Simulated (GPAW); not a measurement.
## LuCd in GPAW: convergence with bands over the usual count

Input of the first run (bands over the usual count 0.72); the others differ in this setting and in those tied to it:

Contents of run.py:

```python
from ase import Atoms
from ase.dft.bandgap import bandgap
from ase.io import write
from ase.units import GPa
from gpaw import GPAW, PW

atoms = Atoms(['Lu', 'Cd'],
              cell=[[3.64099005, 0.0, 0.0],
                    [0.0, 3.64099005, 0.0],
                    [0.0, 0.0, 3.64099005]],
              scaled_positions=[[0.5, 0.5, 0.5],
                                [0.0, 0.0, 0.0]],
              pbc=True)

calc = GPAW(mode=PW(800),
            xc='LDA',
            kpts={'size': (6, 6, 6), 'gamma': True},
            occupations={'name': 'fermi-dirac', 'width': 0.05},
            nbands=24,
            convergence={'density': 1e-05, 'energy': 1e-05},
            maxiter=100,
            txt='gpaw.txt')
atoms.calc = calc
energy = atoms.get_potential_energy()
forces = atoms.get_forces()
stress = atoms.get_stress()
calc.write('gs.gpw')
write('result.traj', atoms)
print(f'Energy: {energy:.6f} eV')
print('Forces (eV/A):')
print(forces.round(4))
print('Stress (GPa):', (stress / GPa).round(3))
print('Fermi level:', round(calc.get_fermi_level(), 4), 'eV')
print(f'Gap: {bandgap(calc)[0]:.4f} eV, direct: {bandgap(calc, direct=True)[0]:.4f} eV')
```

Potentials or basis: the program's PAW data sets (release 1.2.1) made for this functional, pw.

Command:

```console
$ OMP_NUM_THREADS=1 python run.py
```

The cell comes from a database or a generator and needn't be the stable form of this composition.

Hardware: 1 thread of Arm Neoverse V2, with other jobs on the host.

```
bands over the usual count  energy less the tightest run, at zero smearing (meV/atom)  SCF cycles  CPU time (s)  peak memory (GiB)
                      0.72                                                       0.00          10            18               0.19
                       0.8                                                       0.00          10            21                0.2
                       0.9                                                       0.00           9            22                0.2
                         1                                                       0.00          10            27                0.2
                       1.3                                                       0.00          10            33               0.21
                       1.7                                                       0.00          15            63               0.22
                       2.5                                                       0.00          16           100               0.24
```

Against the tightest run, the energy stays within 1 meV/atom from 0.72 on. The tightest run that finished is the yardstick and may itself not be fully converged.

Caveat, for the tightest run too: one-centre terms of the f shell are cut off. Spin-orbit coupling is left out, which matters for the levels of Lu.
